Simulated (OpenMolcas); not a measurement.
# Cu⁴⁺ among point charges: CASSCF and CASPT2 levels and susceptibility

Aim: the splitting of the states of Cu⁴⁺ in the field of 4 point charges, its lowest levels with spin-orbit coupling and its magnetic susceptibility.

Method: state-averaged CASSCF and CASPT2, spin-orbit coupling by RASSI with atomic mean-field integrals. Code: OpenMolcas 26.06.

### 1 The system

* Species: Cu⁴⁺ (copper, Z = 29, 25 electrons)
* Basis: ANO-RCC-VDZP [5s4p2d1f], 34 functions
* Scalar Hamiltonian: DKH2, point nucleus
* Inactive shells: 1s 2s 2p 3s 3p
* Active space: 7 electrons in 5 orbitals (3d)
* Some configurations of this space: 3d⁷
* Orbitals: optimised for each spin and parity, averaged over all roots

The outer shells:

3d7
```
3d [↑↓][↑↓][↑ ][↑ ][↑ ]
```

The ion sits among 4 point charges of -2.4 e arranged as a tetrahedron (Td), 1.74 Å from the ion.

Each step is its own input file, run in one work folder so that later steps find the files of earlier ones. Labels, J, g values, rates, χT and fits are worked out afterwards by a script from the matrices that RASSI stores.

### 2 GATEWAY and SEWARD: basis and integrals

a.inp

```
&GATEWAY
Coord
1

Cu 0.0 0.0 0.0
Basis=ANO-RCC-VDZP
Group=NoSym
NoMove
AngMom=0.0 0.0 0.0
AMFI
XField
4 Angstrom 0
1.004589 1.004589 1.004589 -2.400000
1.004589 -1.004589 -1.004589 -2.400000
-1.004589 1.004589 -1.004589 -2.400000
-1.004589 -1.004589 1.004589 -2.400000
&SEWARD
```

What it wrote:

```text
Basis set label: CU.ANO-RCC...5S4P2D1F.

      Electronic valence basis set:
      ------------------
      Associated Effective Charge  29.000000 au
      Associated Actual Charge     29.000000 au
      Nuclear Model: Point charge

      Shell  nPrim  nBasis  Cartesian Spherical Contaminant
         s      21       5        X
         p      15       4        X
         d      10       2                 X
         f       6       1                 X
                  Relativistic Douglas-Kroll-Hess integrals:
                    - DKH order of Hamiltonian: 2
                    - DKH order of Properties : 0
                  Atomic mean-field integrals
```

### 3 CASSCF: quartets, 10 roots

a.inp

```
&RASSCF
FileOrb=start.orb
Symmetry=1
Spin=4
nActEl=7 0 0
Inactive=9
Ras2=5
CIRoot=10 10 1
SDav=10
CIMx=300
Iter=120 100
PrWF=0.3
OrbListing=Nothing
MaxOrb=0
>>> COPY $Project.JobIph JOB001
```

start.orb holds the contracted functions of the basis, ordered by shell, or the orbitals of the step before.

What it wrote:

```text
Wave function specifications:
      -----------------------------

      Number of closed shell electrons          18
      Number of electrons in active shells       7
      Max number of holes in RAS1 space          0
      Max nr of electrons in RAS3 space          0
      Number of inactive orbitals                9
      Number of active orbitals                  5
      Number of secondary orbitals              20
      Spin quantum number                      1.5
      State symmetry                             1
Orbital specifications:
      -----------------------

      Symmetry species                           1
                                                 a
      Frozen orbitals                            0
      Inactive orbitals                          9
      Active orbitals                            5
      RAS1 orbitals                              0
      RAS2 orbitals                              5
      RAS3 orbitals                              0
      Secondary orbitals                        20
      Deleted orbitals                           0
      Number of basis functions                 34
      Number of CSFs                            10
      Number of root(s) required                10
      Iter CI   SX   CI       RASSCF       Energy    max ROT     max BLB   max BLB  Level Ln srch  Step   QN
          iter iter root      energy       change     param      element    value   shift minimum  type update
 Nr of preliminary CI iterations:   1
      Total energies have been shifted. Add                -1000.00 au
        1   1    6    0  -659.58254114    0.00E+00  -1.91E-01*  10  23 1  1.04E+00*  0.00   0.00    SX    NO
        2   1    7    0  -660.46188925   -8.79E-01* -4.82E-02    7  20 1  4.74E-01*  0.00   0.00    SX    NO
        3   1    6    0  -660.50716877   -4.53E-02*  3.93E-02    9  22 1 -1.50E-01*  0.00   0.00    SX    NO
        4   1    6    0  -660.51984942   -1.27E-02*  2.39E-02    9  22 1  1.15E-01*  0.00   0.00    SX    NO
        5   1    6    0  -660.52440191   -4.55E-03* -9.14E-03    9  22 1 -7.16E-02*  0.00   0.60    QN   YES
        6   1    5    0  -660.52789332   -3.49E-03* -5.55E-04    9  22 1 -3.11E-03*  0.00   1.06    QN   YES
        7   1    4    0  -660.52790305   -9.73E-06*  6.44E-06    7  20 1  1.05E-04*  0.00   0.99    QN   YES
        8   1    3    0  -660.52790305   -3.40E-09  -8.75E-07    8  21 1  1.12E-05   0.00   1.13    QN   YES
      Convergence after  8 iterations
        9   1    3    0  -660.52790305   -5.55E-11  -8.75E-07   14  27 1  9.33E-08   0.00   1.13    QN   YES
      Natural orbitals and occupation numbers for root  1
      sym 1:   1.000000   1.000000   2.000000   1.000000   2.000000
      Natural orbitals and occupation numbers for root  2
      sym 1:   1.000000   1.232207   1.232207   1.767793   1.767793
      Natural orbitals and occupation numbers for root  3
      sym 1:   1.000000   1.673575   1.326425   1.326425   1.673575
::    RASSCF root number  1 Total energy:  -1660.57005021
::    RASSCF root number  2 Total energy:  -1660.56195765
::    RASSCF root number  3 Total energy:  -1660.56195765
::    RASSCF root number  4 Total energy:  -1660.56195765
::    RASSCF root number  5 Total energy:  -1660.55556198
::    RASSCF root number  6 Total energy:  -1660.55556198
::    RASSCF root number  7 Total energy:  -1660.55556198
::    RASSCF root number  8 Total energy:  -1660.45214048
::    RASSCF root number  9 Total energy:  -1660.45214048
::    RASSCF root number 10 Total energy:  -1660.45214048
```

### 4 Reference wave functions, doublets, 40 roots

a.inp

```
&RASSCF
FileOrb=start.orb
Symmetry=1
Spin=2
nActEl=7 0 0
Inactive=9
Ras2=5
CIRoot=40 40 1
SDav=40
CIMx=300
Iter=120 100
PrWF=0.3
OrbListing=Nothing
MaxOrb=0
>>> COPY $Project.JobIph JOB002
```

What it wrote:

```text
Wave function specifications:
      -----------------------------

      Number of closed shell electrons          18
      Number of electrons in active shells       7
      Max number of holes in RAS1 space          0
      Max nr of electrons in RAS3 space          0
      Number of inactive orbitals                9
      Number of active orbitals                  5
      Number of secondary orbitals              20
      Spin quantum number                      0.5
      State symmetry                             1
Orbital specifications:
      -----------------------

      Symmetry species                           1
                                                 a
      Frozen orbitals                            0
      Inactive orbitals                          9
      Active orbitals                            5
      RAS1 orbitals                              0
      RAS2 orbitals                              5
      RAS3 orbitals                              0
      Secondary orbitals                        20
      Deleted orbitals                           0
      Number of basis functions                 34
      Number of CSFs                            40
      Number of root(s) required                40
      Iter CI   SX   CI       RASSCF       Energy    max ROT     max BLB   max BLB  Level Ln srch  Step   QN
          iter iter root      energy       change     param      element    value   shift minimum  type update
 Nr of preliminary CI iterations:   1
      Total energies have been shifted. Add                -1000.00 au
        1   1    5    0  -660.37070458    0.00E+00   5.40E-03   12  25 1 -1.86E-02*  0.00   0.00    SX    NO
        2   1    6    0  -660.37099112   -2.87E-04* -2.52E-03    9  20 1 -1.49E-02*  0.00   0.00    SX    NO
        3   1    6    0  -660.37105267   -6.15E-05* -1.80E-03    9  20 1  7.91E-03*  0.00   0.00    SX    NO
        4   1    6    0  -660.37107814   -2.55E-05* -1.17E-03    9  20 1 -5.48E-03*  0.00   0.00    SX    NO
        5   1    5    0  -660.37108926   -1.11E-05* -4.65E-04    9  20 1  3.58E-03*  0.00   0.60    QN   YES
        6   1    3    0  -660.37109780   -8.55E-06*  9.16E-07   12  25 1 -4.87E-06   0.00   1.00    QN   YES
        7   1    2    0  -660.37109780   -3.00E-11  -2.16E-08    9  20 1 -2.68E-07   0.00   1.01    QN   YES
      Convergence after  7 iterations
        8   1    2    0  -660.37109780    3.87E-12  -2.16E-08    9  20 1 -3.61E-08   0.00   1.01    QN   YES
      Natural orbitals and occupation numbers for root  1
      sym 1:   1.172782   1.291507   1.640566   1.177420   1.717724
      Natural orbitals and occupation numbers for root  2
      sym 1:   1.136299   1.250386   1.717724   1.255024   1.640566
      Natural orbitals and occupation numbers for root  3
      sym 1:   1.289335   1.262506   1.484949   1.264762   1.698449
::    RASSCF root number  1 Total energy:  -1660.45313250
::    RASSCF root number  2 Total energy:  -1660.45313250
::    RASSCF root number  3 Total energy:  -1660.45254881
::    RASSCF root number  4 Total energy:  -1660.45254881
::    RASSCF root number  5 Total energy:  -1660.45254881
::    RASSCF root number  6 Total energy:  -1660.45214243
::    RASSCF root number  7 Total energy:  -1660.44997273
::    RASSCF root number  8 Total energy:  -1660.44997273
::    RASSCF root number  9 Total energy:  -1660.44997273
::    RASSCF root number 10 Total energy:  -1660.41936473
::    RASSCF root number 11 Total energy:  -1660.41936473
::    RASSCF root number 12 Total energy:  -1660.41936473
::    RASSCF root number 13 Total energy:  -1660.41695524
::    RASSCF root number 14 Total energy:  -1660.41695524
::    RASSCF root number 15 Total energy:  -1660.41695524
::    RASSCF root number 16 Total energy:  -1660.41306784
::    RASSCF root number 17 Total energy:  -1660.41306784
::    RASSCF root number 18 Total energy:  -1660.41276041
::    RASSCF root number 19 Total energy:  -1660.41276041
::    RASSCF root number 20 Total energy:  -1660.41276041
::    RASSCF root number 21 Total energy:  -1660.41187937
::    RASSCF root number 22 Total energy:  -1660.41187937
::    RASSCF root number 23 Total energy:  -1660.41187937
::    RASSCF root number 24 Total energy:  -1660.40182087
::    RASSCF root number 25 Total energy:  -1660.40182087
::    RASSCF root number 26 Total energy:  -1660.40182087
::    RASSCF root number 27 Total energy:  -1660.39932460
::    RASSCF root number 28 Total energy:  -1660.39932460
::    RASSCF root number 29 Total energy:  -1660.30883968
::    RASSCF root number 30 Total energy:  -1660.30768387
```

### 5 RASSI: spin-orbit coupling between the states

a.inp

```
&RASSI
NrOfJobIphs=2 10 40
1 2 3 4 5 6 7 8 9 10
1 2 3 4 5 6 7 8 9 10 11 12 13 14 15 16 17 18 19 20 21 22 23 24 25 26 27
28 29 30 31 32 33 34 35 36 37 38 39 40
IphNames
JOB001
JOB002
EJob
SpinOrbit
DIPRint=1.0
SOCoupling=1000.0
Subsets=2
Property=9
'ANGMOM' 1 'ANGMOM' 2 'ANGMOM' 3 'MLTPL  1' 1 'MLTPL  1' 2 'MLTPL  1' 3
'AMFI' 1 'AMFI' 2 'AMFI' 3
SOProperty=3
'ANGMOM' 1 'ANGMOM' 2 'ANGMOM' 3
```

What it wrote:

```text
SPIN-FREE ENERGIES:
  (Shifted by EMIN (a.u.) =      -1660.5700502056)

 SF State       Relative EMIN(au)   Rel lowest level(eV)    D:o, cm**(-1)      L_eff

     1             0.0000000000        0.0000000000              0.0000         3.0
     2             0.0080925603        0.2202097853           1776.1117         3.0
     3             0.0080925603        0.2202097853           1776.1117         3.0
     4             0.0080925603        0.2202097853           1776.1117         3.0
     5             0.0144882241        0.3942446626           3179.7976         3.0
     6             0.0144882241        0.3942446626           3179.7976         3.0
     7             0.0144882241        0.3942446626           3179.7976         3.0
    11             0.1169177075        3.1814928983          25660.4708         4.0
    12             0.1169177075        3.1814928983          25660.4708         4.0
    13             0.1175013983        3.1973759343          25788.5761         4.0
    14             0.1175013983        3.1973759343          25788.5761         4.0
    15             0.1175013983        3.1973759343          25788.5761         4.0
    16             0.1179077750        3.2084340079          25877.7655         4.0
     8             0.1179097261        3.2084870980          25878.1937         1.0
     9             0.1179097261        3.2084870980          25878.1937         1.0
    10             0.1179097261        3.2084870980          25878.1937         1.0
    17             0.1200774765        3.2674745924          26353.9599         4.0
    18             0.1200774765        3.2674745924          26353.9599         4.0
    19             0.1200774765        3.2674745924          26353.9599         4.0
    20             0.1506854761        4.1003606918          33071.6393         4.0
    21             0.1506854761        4.1003606918          33071.6393         4.0
    22             0.1506854761        4.1003606918          33071.6393         4.0
    23             0.1530949696        4.1659263506          33600.4620         4.9
    24             0.1530949696        4.1659263506          33600.4620         4.9
    25             0.1530949696        4.1659263506          33600.4620         4.9
    26             0.1569823694        4.2717078884          34453.6477         4.8
    27             0.1569823694        4.2717078884          34453.6477         4.8
    28             0.1572897989        4.2800734708          34521.1206         3.8
    29             0.1572897989        4.2800734708          34521.1206         3.8
    30             0.1572897989        4.2800734708          34521.1206         3.8
    31             0.1581708379        4.3040477641          34714.4863         4.4
    32             0.1581708379        4.3040477641          34714.4863         4.4
    33             0.1581708379        4.3040477641          34714.4863         4.4
    34             0.1682293320        4.5777533313          36922.0706         2.3
    35             0.1682293320        4.5777533313          36922.0706         2.3
    36             0.1682293320        4.5777533313          36922.0706         2.3
    37             0.1707256074        4.6456804440          37469.9397         2.4
    38             0.1707256074        4.6456804440          37469.9397         2.4
    39             0.2612105272        7.1079005480          57329.0842         3.0
    40             0.2623663345        7.1393516652          57582.7545         3.0
Eigenvalues of complex Hamiltonian:
   -----------------------------------
  (Shifted by EMIN (a.u.) =      -1660.5700502056)

 SO State       Relative EMIN(au)   Rel lowest level(eV)    D:o, cm**(-1)     J-value

     1            -0.0038466377        0.0000000000              0.0000         3.3
     2            -0.0038466377        0.0000000000              0.0000         3.4
     3            -0.0038466377        0.0000000000              0.0000         3.2
     4            -0.0038466377        0.0000000000              0.0000         3.7
     5             0.0027523335        0.1795671531           1448.3068         4.0
     6             0.0027523335        0.1795671531           1448.3068         4.0
     7             0.0027523335        0.1795671531           1448.3068         3.0
     8             0.0027523335        0.1795671531           1448.3068         3.0
     9             0.0044702196        0.2263132148           1825.3392         3.4
    10             0.0044702196        0.2263132148           1825.3392         3.4
    11             0.0090073010        0.3497734916           2821.1135         2.5
    12             0.0090073010        0.3497734916           2821.1135         2.8
    13             0.0090073010        0.3497734916           2821.1135         2.6
    14             0.0090073010        0.3497734916           2821.1135         2.7
    15             0.0091114699        0.3526080703           2843.9759         2.7
    16             0.0091114699        0.3526080703           2843.9759         2.7
    17             0.0102478825        0.3835314336           3093.3896         3.0
    18             0.0102478825        0.3835314336           3093.3896         3.0
    19             0.0150837187        0.5151212393           4154.7330         2.2
    20             0.0150837187        0.5151212393           4154.7330         2.3
    21             0.0150837187        0.5151212393           4154.7330         2.3
    22             0.0150837187        0.5151212393           4154.7330         2.4
    23             0.0185567649        0.6096276423           4916.9785         2.1
    24             0.0185567649        0.6096276423           4916.9785         2.1
    25             0.0208348155        0.6716165556           5416.9528         1.6
    26             0.0208348155        0.6716165556           5416.9528         1.3
    27             0.0208348155        0.6716165556           5416.9528         1.3
    28             0.0208348155        0.6716165556           5416.9528         1.5
    29             0.1130230347        3.1801857948          25649.9283         3.6
    30             0.1130230347        3.1801857948          25649.9283         3.6
    31             0.1132572085        3.1865579905          25701.3235         3.3
    32             0.1132572085        3.1865579905          25701.3235         3.3
    33             0.1132572085        3.1865579905          25701.3235         3.8
    34             0.1132572085        3.1865579905          25701.3235         3.8
    35             0.1151169689        3.2371646490          26109.4937         2.3
    36             0.1151169689        3.2371646490          26109.4937         2.3
    37             0.1151169689        3.2371646490          26109.4937         1.8
    38             0.1151169689        3.2371646490          26109.4937         1.7
    39             0.1151424725        3.2378586350          26115.0911         2.0
    40             0.1151424725        3.2378586350          26115.0911         2.0
    41             0.1166988589        3.2802100687          26456.6784         3.5
Weights of the five most important spin-orbit-free states for each spin-orbit state.

 SO State  Total energy (au)           Spin-free states, spin, and weights
 -------------------------------------------------------------------------------------------------------
    1        -0.003847       1 1.5  0.7470    4 1.5  0.1047    3 1.5  0.0908    2 1.5  0.0387    6 1.5  0.0052
    2        -0.003847       1 1.5  0.7470    2 1.5  0.1006    3 1.5  0.0753    4 1.5  0.0583    5 1.5  0.0051
    3        -0.003847       1 1.5  0.7470    4 1.5  0.1274    2 1.5  0.0545    3 1.5  0.0523    6 1.5  0.0053
    4        -0.003847       1 1.5  0.7470    2 1.5  0.1185    3 1.5  0.0939    4 1.5  0.0219    5 1.5  0.0056
    5         0.002752       4 1.5  0.4117    3 1.5  0.1787    2 1.5  0.1493    7 1.5  0.0994    6 1.5  0.0929
    6         0.002752       4 1.5  0.4088    3 1.5  0.1748    2 1.5  0.1560    7 1.5  0.1036    6 1.5  0.0914
    7         0.002752       2 1.5  0.3402    3 1.5  0.3153    5 1.5  0.1102    4 1.5  0.0842    6 1.5  0.0781
    8         0.002752       2 1.5  0.3407    3 1.5  0.3174    5 1.5  0.1075    4 1.5  0.0816    6 1.5  0.0768
    9         0.004470       4 1.5  0.2054    3 1.5  0.2054    2 1.5  0.2054    6 1.5  0.1266    7 1.5  0.1266
   10         0.004470       4 1.5  0.2054    3 1.5  0.2054    2 1.5  0.2054    6 1.5  0.1266    7 1.5  0.1266
   11         0.009007       4 1.5  0.2621    1 1.5  0.2133    6 1.5  0.1417    7 1.5  0.1260    3 1.5  0.1171
   12         0.009007       1 1.5  0.2133    2 1.5  0.2114    5 1.5  0.1569    3 1.5  0.1437    4 1.5  0.1193
```

These steps: 10 s of run time, 1 thread, shared host.

States without spin-orbit coupling:

```
state  degeneracy  E (cm-1)  free-ion L (%)
  4A2           1         0         F (100)
  4T2           3      1776         F (100)
  4T1           3      3180         F (100)
   2E           2     25660          G (96)
  2T1           3     25789          G (97)
  2A1           1     25878         G (100)
  4T1           3     25878         P (100)
  2T2           3     26354          G (99)
  2T1           3     33072          H (63)
  2T2           3     33600          H (94)
   2E           2     34454          H (90)
  2T1           3     34521          H (59)
  2T1           3     34714          H (76)
  2T2           3     36922          D (94)
   2E           2     37470          D (90)
  2A2           1     57329         F (100)
  2T2           3     57583         F (100)
  2T1           3     57848         F (100)
   2E           2     89350         D (100)
  2T2           3     89438         D (100)
```

With spin-orbit coupling:

```
E (cm-1)  Degeneracy  Label  2S+1               g
     0.0           4     Γ8     4                
    1448           4     Γ8     4                
    1825           2     Γ6     4  2.38 2.38 2.38
    2821           4     Γ8     4                
    2844           2     Γ7     4  3.90 3.90 3.90
    3093           2     Γ6     4  0.39 0.39 0.39
    4155           4     Γ8     4                
    4917           2     Γ7     4  1.90 1.90 1.90
    5417           4     Γ8     4                
   25650           2     Γ6     2  3.85 3.85 3.85
   25701           4     Γ8     2                
   26109           4     Γ8     4                
   26115           2     Γ7     4  2.66 2.66 2.66
   26457           4     Γ8     2                
   26521           4     Γ8     4                
   27350           2     Γ6     4  1.64 1.64 1.64
   27438           4     Γ8     2                
   27513           2     Γ6     2  0.88 0.88 0.88
   27950           2     Γ7     2  2.62 2.62 2.62
   33335           4     Γ8     2                
   33920           2     Γ7     2  3.88 3.88 3.88
   34437           4     Γ8     2                
   34707           2     Γ6     2  1.61 1.61 1.61
   34761           4     Γ8     2
```

Principal g values are given for doublets only; a zero marks a field direction without first-order Zeeman splitting.

Powder χT (cm³ K/mol): 3.82 at 2 K, 3.82 at 5 K, 3.83 at 10 K, 3.84 at 20 K, 3.87 at 50 K, 3.93 at 100 K, 3.98 at 150 K, 4.04 at 200 K, 4.10 at 250 K, 4.15 at 300 K.

(Part 1 of 2 ends here.)

Cost: of two timed runs behind this, the shorter took 4.2 s of wall time and the longer 10 s, on one thread (processor not recorded).
